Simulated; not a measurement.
**InPt: the effect of functional**

The system is InPt.

```
Pt In
1.0
     1.59292    0.91967    4.35730
    -1.59292    0.91967    4.35730
     0.00000   -1.83935    4.35730
Pt In
1 1
Direct
  0.00000 0.00000 0.00000
  0.50000 0.50000 0.50000
```

The cell comes from a database or a generator and needn't be the stable form of this composition.

The cell isn't the ideal one: volume scaled by 1.02.

Alike in all runs:

```yaml
Program: an electronic-structure code
Task: single point
Potentials_or_basis: built-in PAW
k_mesh: 10 × 10 × 10
Occupations: fermi-dirac, width 0.05 eV
Spin: no spin polarisation
```

| functional | cutoff | pressure (GPa) |
| --- | --- | --- |
| LDA | 420 eV (not typed: the program's choice for these potentials) | ? |
| PBEsol | 420 eV (not typed: the program's choice for these potentials) | -9.0 |
| r2SCAN | 500 eV (not typed: the program's choice for these potentials) | -6.7 |

Problem. What does the run with functional LDA give?

Solution. Pressure -12.5 GPa.

Caveats: the PAW data sets come from PBE, with cores solved anew for the run's functional, which leaves a small shift of forces and pressure.

Wall times with 2 atoms in the input: PBEsol single point, 1.6 s; LDA single point, 2.1 s; r2SCAN single point, 3.2 s. They ran on 2 threads of Intel Xeon Platinum 8488C (Sapphire Rapids). Each time covers all that its run computed. The hosts were shared with other jobs. The program was a development build.
